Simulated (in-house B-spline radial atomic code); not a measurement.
**No⁴⁰⁺: excited configurations**

Wanted: excitation energies of No⁴⁰⁺ as differences of total energies (ΔSCF).

Method: Dirac-Hartree-Fock, average of configuration, Fermi nucleus, basis-set limit. Code: in-house B-spline radial atomic code version 1.

## 1. The atom as given

| Item | Value |
| --- | --- |
| element | nobelium (Z = 102) |
| charge | +40 |
| electrons | 62 |
| configuration | [Kr] 4d10 4f14 5s2 |
| Hamiltonian | Dirac-Coulomb |
| nucleus | Fermi, rms radius 5.899 fm |

The outer shells:

[Kr] 4d10 4f14 5s2
```
[Kr] core
4d [↑↓][↑↓][↑↓][↑↓][↑↓]
4f [↑↓][↑↓][↑↓][↑↓][↑↓][↑↓][↑↓]
5s [↑↓]
```

Settings of the run:

```ini
Z = 102
electrons = 62.0
configuration = [Kr] 4d10 4f14 5s2
hamiltonian = dirac
method = hf
spin_polarised = False
nucleus = fermi
rms_radius = 5.8989240695087215
mass_number = 259
atomic_mass = 259.100998364
speed_of_light = 137.035999084
```

The reference is known from an earlier run: -35919.406855 hartree in all. Up to eight levels, counted from the top:

| orbital | occupation | energy (eV) | <r> (bohr) |
| --- | --- | --- | --- |
| 4s1/2 | 2 | -3470.82 | 0.2672 |
| 4p1/2 | 2 | -3262.28 | 0.2640 |
| 4p3/2 | 4 | -2820.33 | 0.2999 |
| 4d3/2 | 4 | -2497.62 | 0.2915 |
| 4d5/2 | 6 | -2418.37 | 0.3017 |
| 4f5/2 | 6 | -1998.20 | 0.2802 |
| 4f7/2 | 8 | -1975.72 | 0.2849 |
| 5s1/2 | 2 | -1695.40 | 0.5033 |

## 2. Run with [Kr] 4d10 4f13 5s2 8p1

Settings: those of step 1 with these lines changed.

```diff
@@ -2,3 +2,3 @@
 electrons = 62.0
-configuration = [Kr] 4d10 4f14 5s2
+configuration = [Kr] 4d10 4f13 5s2 8p1
 hamiltonian = dirac
```

From the run's result record (rounded, not every field):

```text
status: converged
iterations: 9
energy [hartree]: {"total": -35864.0996308, "kinetic": 47030.8225792, "nuclear": -91964.8244888, "coulomb": 9573.82149803, "exact_exchange": -503.919219253}
breit [hartree]: {"gaunt": 60.8723, "retardation": -6.279676, "frequency_dependence": -1.642213}
qed [hartree]: {"self_energy": 53.98309, "uehling": -16.02911, "wichmann_kroll": 0.9473916}
recoil [hartree]: 0.04114828
total_with_corrections [hartree]: -35772.206698
orbitals [hartree, bohr; first row names the columns]:
  - ["name", "occ", "eps", "<r>"]
  - ["1s1/2", 2.0, -5582.2471, 0.011619]
  - ["2s1/2", 2.0, -1137.7133, 0.04781]
  - ["2p1/2", 2.0, -1102.3669, 0.038091]
  - ["2p3/2", 4.0, -863.60279, 0.049736]
  - ["3s1/2", 2.0, -338.98947, 0.12496]
  - ["3p1/2", 2.0, -322.77078, 0.11667]
  - ["3p3/2", 4.0, -265.52864, 0.13722]
  - ["3d3/2", 4.0, -240.78867, 0.1177]
  - ["3d5/2", 6.0, -230.01572, 0.12357]
  - ["4s1/2", 2.0, -129.6619, 0.26649]
  - ["4p1/2", 2.0, -121.99775, 0.2632]
  - ["4p3/2", 4.0, -105.61996, 0.29869]
  - ["4d3/2", 4.0, -93.763128, 0.29004]
  - ["4d5/2", 6.0, -90.816532, 0.30008]
  - ["4f5/2", 5.5714, -75.537891, 0.27788]
  - ["4f7/2", 7.4286, -74.697635, 0.2825]
  - ["5s1/2", 2.0, -63.631347, 0.49931]
  - ["8p1/2", 0.33333, -18.09226, 1.6829]
  - ["8p3/2", 0.66667, -17.178997, 1.7733]
sum_r [bohr^k]: {"-1": 901.9687, "1": 14.24166, "2": 7.19465}
energy_minus_base [hartree]: 55.3072238
energy_minus_base_with_corrections [hartree]: 55.2999365
```

Run time: 1.5 s. Hardware: 1 thread, shared host.

energy_minus_base is the energy less that of the reference run.

## 3. Run with [Kr] 4d10 4f13 5s2 6d1

Settings: those of step 2 with these lines changed.

```diff
@@ -2,3 +2,3 @@
 electrons = 62.0
-configuration = [Kr] 4d10 4f13 5s2 8p1
+configuration = [Kr] 4d10 4f13 5s2 6d1
 hamiltonian = dirac
```

Result record:

```text
status: converged
iterations: 9
energy [hartree]: {"total": -35877.6129007, "kinetic": 47043.2778276, "nuclear": -92024.4364731, "coulomb": 9607.65098702, "exact_exchange": -504.105242196}
breit [hartree]: {"gaunt": 60.87734, "retardation": -6.280976, "frequency_dependence": -1.641504}
qed [hartree]: {"self_energy": 53.98019, "uehling": -16.02847, "wichmann_kroll": 0.9473486}
recoil [hartree]: 0.04116004
total_with_corrections [hartree]: -35785.7178124
orbitals [hartree, bohr; first row names the columns]:
  - ["name", "occ", "eps", "<r>"]
  - ["1s1/2", 2.0, -5581.6494, 0.011619]
  - ["2s1/2", 2.0, -1137.105, 0.04781]
  - ["2p1/2", 2.0, -1101.7581, 0.038092]
  - ["2p3/2", 4.0, -862.99517, 0.049737]
  - ["3s1/2", 2.0, -338.41261, 0.12497]
  - ["3p1/2", 2.0, -322.19013, 0.11668]
  - ["3p3/2", 4.0, -264.95611, 0.13723]
  - ["3d3/2", 4.0, -240.21024, 0.11771]
  - ["3d5/2", 6.0, -229.43969, 0.12358]
  - ["4s1/2", 2.0, -129.12907, 0.26654]
  - ["4p1/2", 2.0, -121.46441, 0.26326]
  - ["4p3/2", 4.0, -105.09583, 0.29879]
  - ["4d3/2", 4.0, -93.240974, 0.29014]
  - ["4d5/2", 6.0, -90.297101, 0.30019]
  - ["4f5/2", 5.5714, -75.009733, 0.27805]
  - ["4f7/2", 7.4286, -74.170739, 0.28268]
  - ["5s1/2", 2.0, -63.171516, 0.49972]
  - ["6d3/2", 0.4, -31.295661, 0.92206]
  - ["6d5/2", 0.6, -30.800664, 0.93781]
sum_r [bohr^k]: {"-1": 902.5531, "1": 13.43502, "2": 4.783216}
energy_minus_base [hartree]: 41.7939539
energy_minus_base_with_corrections [hartree]: 41.7888222
```

Wall time 1.5 s (1 thread, shared host).

## 4. Run with [Kr] 4d9 4f14 5s2 5d1

Settings: those of step 3 with these lines changed.

```diff
@@ -2,3 +2,3 @@
 electrons = 62.0
-configuration = [Kr] 4d10 4f13 5s2 6d1
+configuration = [Kr] 4d9 4f14 5s2 5d1
 hamiltonian = dirac
```

Result record:

```text
status: converged
iterations: 9
energy [hartree]: {"total": -35877.7181706, "kinetic": 47039.9249888, "nuclear": -92059.4538066, "coulomb": 9645.48430251, "exact_exchange": -503.673655317}
breit [hartree]: {"gaunt": 60.81683, "retardation": -6.271664, "frequency_dependence": -1.640745}
qed [hartree]: {"self_energy": 53.97623, "uehling": -16.02847, "wichmann_kroll": 0.9473497}
recoil [hartree]: 0.04115267
total_with_corrections [hartree]: -35785.8774812
orbitals [hartree, bohr; first row names the columns]:
  - ["name", "occ", "eps", "<r>"]
  - ["1s1/2", 2.0, -5581.3054, 0.011619]
  - ["2s1/2", 2.0, -1136.6503, 0.047805]
  - ["2p1/2", 2.0, -1101.3373, 0.038087]
  - ["2p3/2", 4.0, -862.52561, 0.049729]
  - ["3s1/2", 2.0, -337.69681, 0.12495]
  - ["3p1/2", 2.0, -321.49523, 0.11666]
  - ["3p3/2", 4.0, -264.2402, 0.13722]
  - ["3d3/2", 4.0, -239.52118, 0.11782]
  - ["3d5/2", 6.0, -228.73967, 0.12371]
  - ["4s1/2", 2.0, -128.42376, 0.2667]
  - ["4p1/2", 2.0, -120.73451, 0.26342]
  - ["4p3/2", 4.0, -104.40155, 0.2991]
  - ["4d3/2", 3.6, -92.668384, 0.29031]
  - ["4d5/2", 5.4, -89.735772, 0.30037]
  - ["4f5/2", 6.0, -74.300232, 0.27864]
  - ["4f7/2", 8.0, -73.466192, 0.28329]
  - ["5s1/2", 2.0, -62.75053, 0.50117]
  - ["5d3/2", 0.4, -48.814146, 0.57251]
  - ["5d5/2", 0.6, -47.819535, 0.58547]
sum_r [bohr^k]: {"-1": 902.8964, "1": 13.08415, "2": 4.190834}
energy_minus_base [hartree]: 41.688684
energy_minus_base_with_corrections [hartree]: 41.6291533
```

It took 1.4 s on 1 thread, shared host.

## 5. Configuration [Kr] 4d10 4f13 5s2 5p1

Settings: those of step 4 with these lines changed.

```diff
@@ -2,3 +2,3 @@
 electrons = 62.0
-configuration = [Kr] 4d9 4f14 5s2 5d1
+configuration = [Kr] 4d10 4f13 5s2 5p1
 hamiltonian = dirac
```

Result record:

```text
status: converged
iterations: 9
energy [hartree]: {"total": -35902.561908, "kinetic": 47075.7860993, "nuclear": -92124.3215782, "coulomb": 9650.98123059, "exact_exchange": -505.007659747}
breit [hartree]: {"gaunt": 60.94484, "retardation": -6.290616, "frequency_dependence": -1.645407}
qed [hartree]: {"self_energy": 53.99084, "uehling": -16.02967, "wichmann_kroll": 0.9474553}
recoil [hartree]: 0.04115368
total_with_corrections [hartree]: -35810.6033154
orbitals [hartree, bohr; first row names the columns]:
  - ["name", "occ", "eps", "<r>"]
  - ["1s1/2", 2.0, -5580.7163, 0.011619]
  - ["2s1/2", 2.0, -1136.2942, 0.047812]
  - ["2p1/2", 2.0, -1100.9307, 0.038093]
  - ["2p3/2", 4.0, -862.19272, 0.049739]
  - ["3s1/2", 2.0, -337.67985, 0.12498]
  - ["3p1/2", 2.0, -321.45756, 0.11668]
  - ["3p3/2", 4.0, -264.2335, 0.13724]
  - ["3d3/2", 4.0, -239.46832, 0.11773]
  - ["3d5/2", 6.0, -228.70113, 0.1236]
  - ["4s1/2", 2.0, -128.47799, 0.26662]
  - ["4p1/2", 2.0, -120.817, 0.26335]
  - ["4p3/2", 4.0, -104.4667, 0.29899]
  - ["4d3/2", 4.0, -92.589853, 0.29045]
  - ["4d5/2", 6.0, -89.650448, 0.30052]
  - ["4f5/2", 5.5714, -74.350698, 0.27844]
  - ["4f7/2", 7.4286, -73.513119, 0.28307]
  - ["5s1/2", 2.0, -62.814522, 0.50126]
  - ["5p1/2", 0.33333, -59.632731, 0.50693]
  - ["5p3/2", 0.66667, -54.125376, 0.55884]
sum_r [bohr^k]: {"-1": 903.5324, "1": 13.05778, "2": 4.149052}
energy_minus_base [hartree]: 16.8449465
energy_minus_base_with_corrections [hartree]: 16.9033191
```

It took 1.4 s on 1 thread, shared host.

Radial density 4πr²n(r) and radial functions P(r) = rR(r):

| r (bohr) | 4πr²n | 4f7/2 | 5p3/2 |
| --- | --- | --- | --- |
| 0.00114 | 47.64 | 0.0000 | 0.0071 |
| 0.00169 | 72.53 | 0.0000 | 0.0142 |
| 0.00250 | 104.1 | 0.0000 | 0.0282 |
| 0.00370 | 138.0 | 0.0000 | 0.0548 |
| 0.00548 | 163.6 | 0.0001 | 0.1032 |
| 0.00811 | 167.8 | 0.0003 | 0.1852 |
| 0.0120 | 151.9 | 0.0012 | 0.3085 |
| 0.0178 | 147.4 | 0.0051 | 0.4570 |
| 0.0263 | 181.0 | 0.0195 | 0.5475 |
| 0.0389 | 200.1 | 0.0684 | 0.4144 |
| 0.0575 | 166.4 | 0.2122 | -0.0793 |
| 0.0851 | 185.6 | 0.5596 | -0.6701 |
| 0.126 | 178.6 | 1.1780 | -0.5058 |
| 0.186 | 125.5 | 1.8328 | 0.6268 |
| 0.276 | 136.1 | 1.9313 | 0.8772 |
| 0.408 | 55.20 | 1.2121 | -0.8195 |
| 0.604 | 10.26 | 0.3664 | -1.6239 |
| 0.893 | 0.5481 | 0.0375 | -0.5813 |
| 1.32 | 0.001682 | 0.0007 | -0.0404 |
| 1.96 | 5.691e-08 | 0.0000 | -0.0003 |

Clear maxima of the radial density (full grid of the record): 0.0067, 0.039, 0.10, 0.23 bohr.

## 6. Configuration [Kr] 4d9 4f14 5s2 7s1

Settings: those of step 5 with these lines changed.

```diff
@@ -2,3 +2,3 @@
 electrons = 62.0
-configuration = [Kr] 4d10 4f13 5s2 5p1
+configuration = [Kr] 4d9 4f14 5s2 7s1
 hamiltonian = dirac
```

Result record:

```text
status: converged
iterations: 9
energy [hartree]: {"total": -35855.3913487, "kinetic": 47022.6791369, "nuclear": -91966.9625215, "coulomb": 9591.99462473, "exact_exchange": -503.102588852}
breit [hartree]: {"gaunt": 60.79857, "retardation": -6.267599, "frequency_dependence": -1.640372}
qed [hartree]: {"self_energy": 53.99918, "uehling": -16.03589, "wichmann_kroll": 0.9477564}
recoil [hartree]: 0.04115928
total_with_corrections [hartree]: -35763.548546
orbitals [hartree, bohr; first row names the columns]:
  - ["name", "occ", "eps", "<r>"]
  - ["1s1/2", 2.0, -5582.2923, 0.011619]
  - ["2s1/2", 2.0, -1137.655, 0.047804]
  - ["2p1/2", 2.0, -1102.3375, 0.038087]
  - ["2p3/2", 4.0, -863.52145, 0.049728]
  - ["3s1/2", 2.0, -338.62837, 0.12493]
  - ["3p1/2", 2.0, -322.42726, 0.11664]
  - ["3p3/2", 4.0, -265.15491, 0.13719]
  - ["3d3/2", 4.0, -240.44993, 0.1178]
  - ["3d5/2", 6.0, -229.66318, 0.12369]
  - ["4s1/2", 2.0, -129.2554, 0.26656]
  - ["4p1/2", 2.0, -121.5584, 0.26329]
  - ["4p3/2", 4.0, -105.2057, 0.29888]
  - ["4d3/2", 3.6, -93.468085, 0.29007]
  - ["4d5/2", 5.4, -90.529315, 0.30009]
  - ["4f5/2", 6.0, -75.115688, 0.27822]
  - ["4f7/2", 8.0, -74.278915, 0.28284]
  - ["5s1/2", 2.0, -63.367918, 0.49951]
  - ["7s1/2", 1.0, -25.87909, 1.1958]
sum_r [bohr^k]: {"-1": 901.9899, "1": 13.68602, "2": 5.391711}
energy_minus_base [hartree]: 64.0155059
energy_minus_base_with_corrections [hartree]: 63.9580886
```

Wall time 1.4 s (1 thread, shared host).

## 7. Energies above the reference

| net move | configuration | energy above the reference (eV) | with Breit, QED, recoil (eV) | largest <r> (bohr) |
| --- | --- | --- | --- | --- |
| 4f → 5p | [Kr] 4d10 4f13 5s2 5p1 | 458.37 | 459.96 | 0.559 |
| 4d → 5d | [Kr] 4d9 4f14 5s2 5d1 | 1134.41 | 1132.79 | 0.585 |
| 4f → 6d | [Kr] 4d10 4f13 5s2 6d1 | 1137.27 | 1137.13 | 0.938 |
| 4f → 8p | [Kr] 4d10 4f13 5s2 8p1 | 1504.99 | 1504.79 | 1.77 |
| 4d → 7s | [Kr] 4d9 4f14 5s2 7s1 | 1741.95 | 1740.39 | 1.20 |

Quantum defects of the promoted electron, δ = n − ζ/√(−2ε) with ζ = 41 and ε its orbital energy in hartree:

| promotion | δ |
| --- | --- |
| 4f → 6d | 0.793 |
| 4f → 8p | 1.066 |
| 4d → 7s | 1.301 |

**Reading.** The energies run from 458.37 eV (4f → 5p) to 1741.95 eV (4d → 7s). 1 of them lies more than 2 % above the ionisation threshold that Koopmans' theorem gives (1695.40 eV), where such states can decay by emitting an electron. Two partly filled shells share a symmetry and can mix in the average, which may lower the energy, for: 4d → 5d. These are averages over configurations, without correlation, not spectroscopic levels.
